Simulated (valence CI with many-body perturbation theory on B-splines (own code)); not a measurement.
# Po³³⁺: settings changed one run at a time

How much do changed settings matter for Po³³⁺? A reference run is followed by altered ones.

Program: an in-house CI+MBPT code version 3. Level of theory: configuration interaction of the valence electrons, many-body perturbation theory for a frozen closed Dirac-Fock core, no-pair Dirac Hamiltonian, B-spline basis. These are calculated values, not measurements, unless marked.

## (1) Starting point

- element: polonium (Z = 84, A = 209)
- charge: +33
- frozen core: [Kr] 4d10
- start configuration of the valence electrons: 4f5
- nuclear rms radius: 5.5628 fm

## (2) The reference run

Settings of the run:

```ini
atom Po  Z=84  mass_number=209  rms_radius_fm=5.5628
core [Kr] 4d10
valence 4f5
avg = 1
basis = S
breit = 1
cap = 10000
capref = 1200
cscale = 1
de = 0.0
dress = 0
eps = 2e-08
h = 0.27
hh = 1
l2 = 3
lcore = 6
maxit = 60
n2 = 5
natural = 1
nlev = 20
nno = [2, 2, 3, 3, 2]
nroot = 26
nsp = [3, 3, 2, 2, 0]
pt2 = 1
qed = 1
rpa = 1
s1 = 1
s2 = 1
s3 = 1
screen = 1
tol = 2e-05
```

Started as:

```
python run_cv.py task.json out
```

task.json holds these settings and those of the later runs, which follow in the same process.

Output:

```text
rmax 4.4 intervals 58 orbitals 39 references ['4f5', '4f4 5s', '4f4 5p', '4f4 5d', '4f3 5s2'] scf 5
2J=8 par=0 roots 2 ref 59 generators 4 cand 1147/11993 P 105/994 nnz 0 it 0
2J=8 par=0 roots 2 ref 59 generators 7 cand 1777/21730 P 532/4983 nnz 6.2e+06 it 9
   second order: generators 12 cand 3315/44166 e2 -0.00018 -0.00006
2J=4 par=0 roots 2 ref 52 generators 4 cand 1147/9972 P 120/994 nnz 0 it 0
2J=4 par=0 roots 2 ref 52 generators 6 cand 1762/18067 P 580/4999 nnz 6.3e+06 it 9
   second order: generators 15 cand 4778/54969 e2 -0.00012 -0.00005
2J=10 par=0 roots 2 ref 48 generators 3 cand 1127/10811 P 85/999 nnz 0 it 0
2J=10 par=0 roots 2 ref 48 generators 6 cand 2119/24356 P 449/5000 nnz 7.5e+06 it 11
   second order: generators 11 cand 3665/46431 e2 -0.00022 -0.00011
reference levels 1017, estimated 50, window 128248 1/cm; series limit 5203396, core excitation 2111516
2J=5 par=1 roots 5 ref 114 generators 6 cand 1427/32505 P 161/3642 nnz 3.6e+06 it 14
2J=5 par=1 roots 5 ref 114 generators 6 cand 1379/31467 P 484/9978 nnz 2.3e+07 it 16
   second order: generators 11 cand 5143/242504 e2 -0.00164 -0.00028
2J=7 par=1 roots 4 ref 125 generators 4 cand 1450/36896 P 116/3642 nnz 4e+06 it 10
2J=7 par=1 roots 4 ref 125 generators 5 cand 1413/35856 P 350/10000 nnz 2.5e+07 it 12
   second order: generators 7 cand 3953/221785 e2 -0.00155 -0.00060
2J=3 par=1 roots 4 ref 88 generators 4 cand 1411/23830 P 189/3575 nnz 3.6e+06 it 6
2J=3 par=1 roots 4 ref 88 generators 5 cand 1350/22837 P 553/9992 nnz 2.4e+07 it 13
   second order: generators 8 cand 3760/136548 e2 -0.00065 -0.00024
2J=1 par=1 roots 2 ref 47 generators 4 cand 1248/11624 P 366/3560 nnz 3.2e+06 it 4
2J=1 par=1 roots 2 ref 47 generators 4 cand 1152/10607 P 993/9998 nnz 2.1e+07 it 6
   second order: generators 7 cand 3299/67606 e2 -0.00004 -0.00002
2J=9 par=1 roots 4 ref 121 generators 4 cand 1456/36961 P 118/3576 nnz 3.8e+06 it 5
2J=9 par=1 roots 4 ref 121 generators 5 cand 1421/35973 P 335/9995 nnz 2.5e+07 it 13
   second order: generators 7 cand 3978/232160 e2 -0.00154 -0.00076
2J=11 par=1 roots 4 ref 106 generators 5 cand 1444/33471 P 111/3551 nnz 3.8e+06 it 9
2J=11 par=1 roots 4 ref 106 generators 5 cand 1413/32481 P 351/9986 nnz 2.5e+07 it 11
   second order: generators 6 cand 3245/192397 e2 -0.00138 -0.00073
2J=15 par=1 roots 3 ref 59 generators 5 cand 1325/20684 P 187/3545 nnz 3.5e+06 it 5
2J=15 par=1 roots 3 ref 59 generators 5 cand 1248/19676 P 597/9983 nnz 2.4e+07 it 8
   second order: generators 7 cand 3612/162679 e2 -0.00045 -0.00026
2J=13 par=1 roots 3 ref 81 generators 4 cand 1399/27545 P 135/3526 nnz 3.7e+06 it 5
2J=13 par=1 roots 3 ref 81 generators 4 cand 1353/26578 P 485/9986 nnz 2.4e+07 it 9
   second order: generators 6 cand 3777/197399 e2 -0.00089 -0.00060
2J=17 par=1 roots 2 ref 36 generators 3 cand 1195/13909 P 220/3540 nnz 3.6e+06 it 5
2J=17 par=1 roots 2 ref 36 generators 3 cand 1124/12902 P 711/9992 nnz 2.6e+07 it 6
   second order: generators 4 cand 2705/108477 e2 -0.00009 -0.00007
left out: unestimated 185796, estimated 144550, shifts from estimates -47 to 9
```

Wall time 3.8 min (1 thread of Arm Neoverse N1, shared host); peak memory 0.86 GiB.

In the log, the blocks before «reference levels» are the next ion; each later block is one J and parity (par 1 is odd): roots sought, reference size, generators, candidates and the variational space P (configurations/state functions), Hamiltonian entries, Davidson iterations; e2 is the second-order remainder in hartree. Σ1, Σ2 and Σ3 are the one-, two- and three-electron terms by which the core's correlation enters. In the settings nsp and nno count spectroscopic and correlating orbitals by l, and s1, s2, s3 switch or scale the Σ terms.

Levels from the run's result record, above the lowest; ° marks odd parity; each level is named by its leading configuration and LS term. The first 14 of 26 are listed.

| # | level | configuration weight | term weight | energy (cm⁻¹) | g |
| --- | --- | --- | --- | --- | --- |
| 0 | 4f5 ⁶H° 5/2 | 1.00 | 0.38 | 0.0 | 0.584 |
| 1 | 4f5 ⁶H° 7/2 | 1.00 | 0.63 | 36325 | 0.906 |
| 2 | 4f5 ⁶H° 5/2 | 1.00 | 0.27 | 48567 | 0.979 |
| 3 | 4f5 ⁶F° 3/2 | 1.00 | 0.49 | 52749 | 0.894 |
| 4 | 4f5 ⁶F° 1/2 | 1.00 | 0.64 | 58617 | -0.367 |
| 5 | 4f5 ⁶H° 9/2 | 1.00 | 0.67 | 60210 | 1.047 |
| 6 | 4f5 ⁶H° 11/2 | 1.00 | 0.49 | 74041 | 1.095 |
| 7 | 4f5 ²L° 15/2 | 1.00 | 0.21 | 74805 | 1.026 |
| 8 | 4f5 ⁶F° 7/2 | 1.00 | 0.46 | 76130 | 1.232 |
| 9 | 4f5 ⁶H° 13/2 | 1.00 | 0.29 | 81291 | 1.089 |
| 10 | 4f5 ⁶F° 9/2 | 1.00 | 0.41 | 93612 | 1.250 |
| 11 | 4f5 ⁶F° 5/2 | 1.00 | 0.50 | 101897 | 1.109 |
| 12 | 4f5 ⁴G° 11/2 | 1.00 | 0.24 | 108415 | 1.198 |
| 13 | 4f5 ⁶H° 15/2 | 1.00 | 0.33 | 111246 | 1.091 |

## (3) Changed: averaged references off

Settings: those of step 2 with these lines changed.

```diff
@@ -3,3 +3,3 @@
 valence 4f5
-avg = 1
+avg = 0
 basis = S
```

Output:

```text
rmax 4.4 intervals 58 orbitals 39 references ['4f5'] scf 5
2J=8 par=0 roots 2 ref 59 generators 4 cand 1147/11993 P 112/980 nnz 0 it 0
2J=8 par=0 roots 2 ref 59 generators 10 cand 2782/36736 P 524/5000 nnz 5.9e+06 it 13
   second order: generators 15 cand 3924/53761 e2 -0.00018 -0.00006
2J=4 par=0 roots 2 ref 52 generators 4 cand 1147/9972 P 123/999 nnz 0 it 0
2J=4 par=0 roots 2 ref 52 generators 9 cand 2771/30544 P 575/4987 nnz 6e+06 it 11
   second order: generators 17 cand 4772/54557 e2 -0.00013 -0.00005
2J=10 par=0 roots 2 ref 48 generators 3 cand 1127/10811 P 84/997 nnz 0 it 0
2J=10 par=0 roots 2 ref 48 generators 9 cand 3115/38550 P 450/4998 nnz 7.1e+06 it 10
   second order: generators 14 cand 3959/51262 e2 -0.00023 -0.00010
reference levels 1017, estimated 50, window 128180 1/cm; series limit 5201609, core excitation 2109121
2J=5 par=1 roots 5 ref 114 generators 6 cand 1420/32542 P 168/3591 nnz 3.5e+06 it 14
2J=5 par=1 roots 5 ref 114 generators 10 cand 3141/118280 P 490/9964 nnz 2.2e+07 it 14
   second order: generators 22 cand 7794/374009 e2 -0.00137 -0.00030
2J=7 par=1 roots 4 ref 125 generators 4 cand 1439/36877 P 126/3652 nnz 4e+06 it 10
2J=7 par=1 roots 4 ref 125 generators 7 cand 2486/91443 P 362/9968 nnz 2.5e+07 it 12
   second order: generators 17 cand 7349/395400 e2 -0.00139 -0.00059
2J=3 par=1 roots 4 ref 88 generators 4 cand 1407/23829 P 193/3592 nnz 3.5e+06 it 8
2J=3 par=1 roots 4 ref 88 generators 8 cand 3115/87718 P 565/9991 nnz 2.4e+07 it 11
   second order: generators 16 cand 7156/251752 e2 -0.00062 -0.00027
2J=1 par=1 roots 2 ref 47 generators 4 cand 1248/11625 P 382/3528 nnz 3e+06 it 4
2J=1 par=1 roots 2 ref 47 generators 6 cand 2219/30652 P 973/9991 nnz 2e+07 it 6
   second order: generators 14 cand 6403/124053 e2 -0.00008 -0.00005
2J=9 par=1 roots 4 ref 121 generators 4 cand 1448/36940 P 122/3552 nnz 3.9e+06 it 10
2J=9 par=1 roots 4 ref 121 generators 8 cand 3186/135329 P 365/9984 nnz 2.5e+07 it 14
   second order: generators 15 cand 7356/406859 e2 -0.00142 -0.00071
2J=11 par=1 roots 4 ref 106 generators 5 cand 1432/33458 P 116/3556 nnz 3.8e+06 it 8
2J=11 par=1 roots 4 ref 106 generators 7 cand 2491/83036 P 373/9955 nnz 2.5e+07 it 10
   second order: generators 16 cand 7333/382714 e2 -0.00124 -0.00070
2J=15 par=1 roots 3 ref 59 generators 5 cand 1315/20707 P 194/3506 nnz 3.4e+06 it 6
2J=15 par=1 roots 3 ref 59 generators 8 cand 3000/80661 P 599/9932 nnz 2.3e+07 it 9
   second order: generators 15 cand 6998/267741 e2 -0.00047 -0.00027
2J=13 par=1 roots 3 ref 81 generators 4 cand 1385/27551 P 143/3542 nnz 3.7e+06 it 6
2J=13 par=1 roots 3 ref 81 generators 7 cand 3114/104264 P 514/10000 nnz 2.4e+07 it 9
   second order: generators 15 cand 7156/332350 e2 -0.00084 -0.00055
2J=17 par=1 roots 2 ref 36 generators 3 cand 1192/13934 P 238/3502 nnz 3.4e+06 it 5
2J=17 par=1 roots 2 ref 36 generators 5 cand 2835/57145 P 704/9965 nnz 2.5e+07 it 7
   second order: generators 8 cand 5718/174835 e2 -0.00011 -0.00010
left out: unestimated 186362, estimated 144534, shifts from estimates -38 to 4
```

It took 4.7 min on 1 thread of Arm Neoverse N1, shared host; peak memory 0.95 GiB.

Shifts against the reference run (cm⁻¹), for levels that keep their label and place:

```
       level  energy (cm⁻¹)  shift
 4f5 ⁶H° 7/2          36324   -1.0
 4f5 ⁶H° 5/2          48577  +10.1
 4f5 ⁶F° 3/2          52762  +12.4
 4f5 ⁶F° 1/2          58635  +17.9
 4f5 ⁶H° 9/2          60206   -4.2
4f5 ⁶H° 11/2          74028  -13.4
4f5 ²L° 15/2          74756    -50
 4f5 ⁶F° 7/2          76139   +8.7
```

The ionisation energy moves by -0.0165 eV.

## (4) Changed: correlating orbitals by l [6, 2, 4, 1, 1]

Settings: those of step 3 with these lines changed.

```diff
@@ -3,3 +3,3 @@
 valence 4f5
-avg = 0
+avg = 1
 basis = S
@@ -20,3 +20,3 @@
 nlev = 20
-nno = [2, 2, 3, 3, 2]
+nno = [6, 2, 4, 1, 1]
 nroot = 26
```

Output:

```text
rmax 4.4 intervals 58 orbitals 39 references ['4f5', '4f4 5s', '4f4 5p', '4f4 5d', '4f3 5s2'] scf 5
2J=8 par=0 roots 2 ref 59 generators 4 cand 1191/9894 P 129/1000 nnz 0 it 0
2J=8 par=0 roots 2 ref 59 generators 8 cand 2204/21883 P 593/4991 nnz 6.1e+06 it 7
   second order: generators 14 cand 4268/46491 e2 -0.00003 -0.00001
2J=4 par=0 roots 2 ref 52 generators 4 cand 1191/8588 P 145/994 nnz 0 it 0
2J=4 par=0 roots 2 ref 52 generators 8 cand 2858/24461 P 639/4988 nnz 6e+06 it 8
   second order: generators 14 cand 4222/38525 e2 -0.00002 -0.00001
2J=10 par=0 roots 2 ref 48 generators 3 cand 1163/8665 P 111/999 nnz 0 it 0
2J=10 par=0 roots 2 ref 48 generators 6 cand 2193/19571 P 546/4999 nnz 6.8e+06 it 10
   second order: generators 12 cand 4603/45503 e2 -0.00004 -0.00002
reference levels 1017, estimated 50, window 128364 1/cm; series limit 5203233, core excitation 2111516
2J=5 par=1 roots 5 ref 114 generators 6 cand 1444/26950 P 238/3627 nnz 3.1e+06 it 13
2J=5 par=1 roots 5 ref 114 generators 7 cand 2079/46489 P 565/9975 nnz 2.3e+07 it 14
   second order: generators 13 cand 5524/200553 e2 -0.00035 -0.00008
2J=7 par=1 roots 4 ref 125 generators 5 cand 1484/30197 P 154/3614 nnz 3.6e+06 it 7
2J=7 par=1 roots 4 ref 125 generators 5 cand 1431/29167 P 440/9997 nnz 2.5e+07 it 10
   second order: generators 9 cand 4205/181808 e2 -0.00037 -0.00015
2J=3 par=1 roots 4 ref 88 generators 4 cand 1441/19841 P 232/3607 nnz 3.5e+06 it 6
2J=3 par=1 roots 4 ref 88 generators 5 cand 1367/18817 P 629/9966 nnz 2.3e+07 it 10
   second order: generators 9 cand 4030/112956 e2 -0.00014 -0.00006
2J=1 par=1 roots 2 ref 47 generators 4 cand 1264/9535 P 424/3558 nnz 3.2e+06 it 4
2J=1 par=1 roots 2 ref 47 generators 4 cand 1146/8522 P 826/7237 nnz 1.1e+07 it 5
   second order: generators 8 cand 3804/57984 e2 -0.00004 -0.00002
2J=9 par=1 roots 4 ref 121 generators 4 cand 1488/29563 P 158/3656 nnz 3.7e+06 it 6
2J=9 par=1 roots 4 ref 121 generators 5 cand 1441/28522 P 460/9977 nnz 2.4e+07 it 12
   second order: generators 9 cand 4199/187695 e2 -0.00039 -0.00018
2J=11 par=1 roots 4 ref 106 generators 5 cand 1466/25990 P 171/3613 nnz 3.5e+06 it 5
2J=11 par=1 roots 4 ref 106 generators 5 cand 1409/24962 P 479/9985 nnz 2.4e+07 it 9
   second order: generators 9 cand 4161/176406 e2 -0.00029 -0.00016
2J=15 par=1 roots 3 ref 59 generators 5 cand 1266/14612 P 279/3565 nnz 3.3e+06 it 4
2J=15 par=1 roots 3 ref 59 generators 5 cand 1158/13600 P 760/9997 nnz 2.3e+07 it 6
   second order: generators 9 cand 3737/121712 e2 -0.00005 -0.00003
2J=13 par=1 roots 3 ref 81 generators 4 cand 1386/20561 P 244/3579 nnz 3.2e+06 it 5
2J=13 par=1 roots 3 ref 81 generators 4 cand 1270/19551 P 628/9997 nnz 2.4e+07 it 7
   second order: generators 8 cand 3946/152520 e2 -0.00015 -0.00010
2J=17 par=1 roots 2 ref 36 generators 3 cand 1081/9017 P 316/3542 nnz 3.5e+06 it 5
2J=17 par=1 roots 2 ref 36 generators 3 cand 1000/8010 P 639/6894 nnz 1.2e+07 it 5
   second order: generators 5 cand 3737/92119 e2 -0.00003 -0.00002
left out: unestimated 185887, estimated 144623, shifts from estimates -4 to 3
```

Wall time 2.5 min (1 thread of Arm Neoverse N1, shared host); peak memory 0.97 GiB.

Shifts against the reference run (cm⁻¹), for levels that keep their label and place:

```csv
level,energy (cm⁻¹),shift
4f5 ⁶H° 7/2,36240,-85
4f5 ⁶H° 5/2,48530,-38
4f5 ⁶F° 3/2,52699,-50
4f5 ⁶F° 1/2,58541,-77
4f5 ⁶H° 9/2,60124,-86
4f5 ⁶H° 11/2,74010,-31
4f5 ²L° 15/2,74929,+123
4f5 ⁶F° 7/2,76068,-62
```

The ionisation energy moves by -0.0207 eV.

## (5) Changed: natural orbitals off

Settings: those of step 4 with these lines changed.

```diff
@@ -18,5 +18,5 @@
 n2 = 5
-natural = 1
+natural = 0
 nlev = 20
-nno = [6, 2, 4, 1, 1]
+nno = [2, 2, 3, 3, 2]
 nroot = 26
```

Output:

```text
rmax 4.4 intervals 58 orbitals 39 references ['4f5', '4f4 5s', '4f4 5p', '4f4 5d', '4f3 5s2'] scf 5
2J=8 par=0 roots 2 ref 59 generators 4 cand 1147/11993 P 109/990 nnz 0 it 0
2J=8 par=0 roots 2 ref 59 generators 7 cand 1773/21734 P 528/4992 nnz 6.1e+06 it 6
   second order: generators 10 cand 2366/32724 e2 -0.00004 -0.00002
2J=4 par=0 roots 2 ref 52 generators 4 cand 1147/9972 P 126/992 nnz 0 it 0
2J=4 par=0 roots 2 ref 52 generators 6 cand 1756/18069 P 575/4879 nnz 5.8e+06 it 6
   second order: generators 10 cand 2319/26664 e2 -0.00003 -0.00001
2J=10 par=0 roots 2 ref 48 generators 3 cand 1127/10811 P 84/990 nnz 0 it 0
2J=10 par=0 roots 2 ref 48 generators 6 cand 2120/24365 P 478/4986 nnz 6.9e+06 it 11
   second order: generators 9 cand 2721/34561 e2 -0.00005 -0.00002
reference levels 1017, estimated 50, window 127347 1/cm; series limit 5201648, core excitation 2111516
2J=5 par=1 roots 5 ref 114 generators 6 cand 1419/32498 P 171/3637 nnz 3.6e+06 it 6
2J=5 par=1 roots 5 ref 114 generators 6 cand 1369/31472 P 475/9993 nnz 2.3e+07 it 15
   second order: generators 8 cand 2506/71950 e2 -0.00040 -0.00008
2J=7 par=1 roots 4 ref 125 generators 5 cand 1447/36895 P 125/3625 nnz 4e+06 it 6
2J=7 par=1 roots 4 ref 125 generators 5 cand 1404/35873 P 355/9992 nnz 2.5e+07 it 12
   second order: generators 5 cand 1174/29506 e2 -0.00039 -0.00015
2J=3 par=1 roots 4 ref 88 generators 4 cand 1406/23864 P 184/3545 nnz 3.6e+06 it 5
2J=3 par=1 roots 4 ref 88 generators 5 cand 1355/22867 P 555/9981 nnz 2.3e+07 it 13
   second order: generators 5 cand 984/16431 e2 -0.00014 -0.00006
2J=1 par=1 roots 2 ref 47 generators 4 cand 1262/11628 P 368/3542 nnz 3.1e+06 it 4
2J=1 par=1 roots 2 ref 47 generators 4 cand 1150/10625 P 792/7541 nnz 1.3e+07 it 5
   second order: generators 4 cand 726/6626 e2 -0.00003 -0.00001
2J=9 par=1 roots 4 ref 121 generators 4 cand 1450/36960 P 124/3610 nnz 3.9e+06 it 7
2J=9 par=1 roots 4 ref 121 generators 5 cand 1415/35939 P 353/9994 nnz 2.5e+07 it 10
   second order: generators 5 cand 1186/29555 e2 -0.00037 -0.00019
2J=11 par=1 roots 4 ref 106 generators 5 cand 1438/33470 P 121/3579 nnz 3.9e+06 it 5
2J=11 par=1 roots 4 ref 106 generators 5 cand 1403/32453 P 368/9953 nnz 2.5e+07 it 9
   second order: generators 5 cand 1156/26079 e2 -0.00033 -0.00018
2J=15 par=1 roots 3 ref 59 generators 5 cand 1322/20706 P 180/3520 nnz 3.6e+06 it 4
2J=15 par=1 roots 3 ref 59 generators 5 cand 1255/19701 P 607/9998 nnz 2.4e+07 it 6
   second order: generators 5 cand 828/13223 e2 -0.00008 -0.00005
2J=13 par=1 roots 3 ref 81 generators 4 cand 1394/27550 P 142/3564 nnz 3.7e+06 it 5
2J=13 par=1 roots 3 ref 81 generators 4 cand 1346/26540 P 486/9998 nnz 2.5e+07 it 8
   second order: generators 4 cand 1002/20106 e2 -0.00018 -0.00013
2J=17 par=1 roots 2 ref 36 generators 3 cand 1182/13910 P 236/3463 nnz 3.4e+06 it 5
2J=17 par=1 roots 2 ref 36 generators 3 cand 1108/12979 P 633/8141 nnz 1.7e+07 it 5
   second order: generators 3 cand 711/8301 e2 -0.00003 -0.00002
left out: unestimated 186299, estimated 144567, shifts from estimates -6 to 4
```

It took 2.4 min on 1 thread of Arm Neoverse N1, shared host; peak memory 0.97 GiB.

Shifts against the reference run (cm⁻¹), for levels that keep their label and place:

```csv
level,energy (cm⁻¹),shift
4f5 ⁶H° 7/2,35891,-434
4f5 ⁶H° 5/2,48452,-116
4f5 ⁶F° 3/2,52616,-133
4f5 ⁶F° 1/2,58397,-221
4f5 ⁶H° 9/2,59681,-529
4f5 ⁶H° 11/2,73577,-465
4f5 ²L° 15/2,74378,-427
4f5 ⁶F° 7/2,75887,-243
```

The ionisation energy moves by -0.217 eV.

## (6) Changed: start configuration 5f5

Settings: those of step 5 with these lines changed.

```diff
@@ -2,3 +2,3 @@
 core [Kr] 4d10
-valence 4f5
+valence 5f5
 avg = 1
@@ -18,3 +18,3 @@
 n2 = 5
-natural = 0
+natural = 1
 nlev = 20
```

The run ends with:

```text
error: 5f is not the lowest shell of its kind above the core
```

It took 0.5 s on 1 thread of Arm Neoverse N1, shared host; peak memory 0.97 GiB.

The input is refused before any work is done.

## (7) Results

```tsv
run	outcome	ionisation energy (eV)	its shift (eV)	mean size of level shifts (cm⁻¹)	time
reference	converged	1297.48	0	0	3.8 min
averaged references off	converged	1297.46	-0.0165	15.6	4.7 min
correlating orbitals by l [6, 2, 4, 1, 1]	converged	1297.46	-0.0207	51	2.5 min
natural orbitals off	converged	1297.26	-0.217	327	2.4 min
start configuration 5f5	refused	-	-	-	0.5 s
NIST (tabulated theoretical)	-	1320	-	-	-
```

What this shows: The ionisation energy reacts most to «natural orbitals off» (-0.217 eV) and least to «averaged references off» (-0.0165 eV). The reference run itself stands -22.5 eV from the NIST entry (uncertainty 70 eV). The quickest altered run takes 64 % of the reference time, which also holds the start-up, and shifts the levels by 327 cm⁻¹ on average. Cautions: intervals between levels of different J carry noise of about a tenth of the second-order remainder, tens of cm⁻¹ or more; by estimate large intervals hold to a few tenths of a per cent, small ones and the rates on them less well; only levels of one parity were solved.
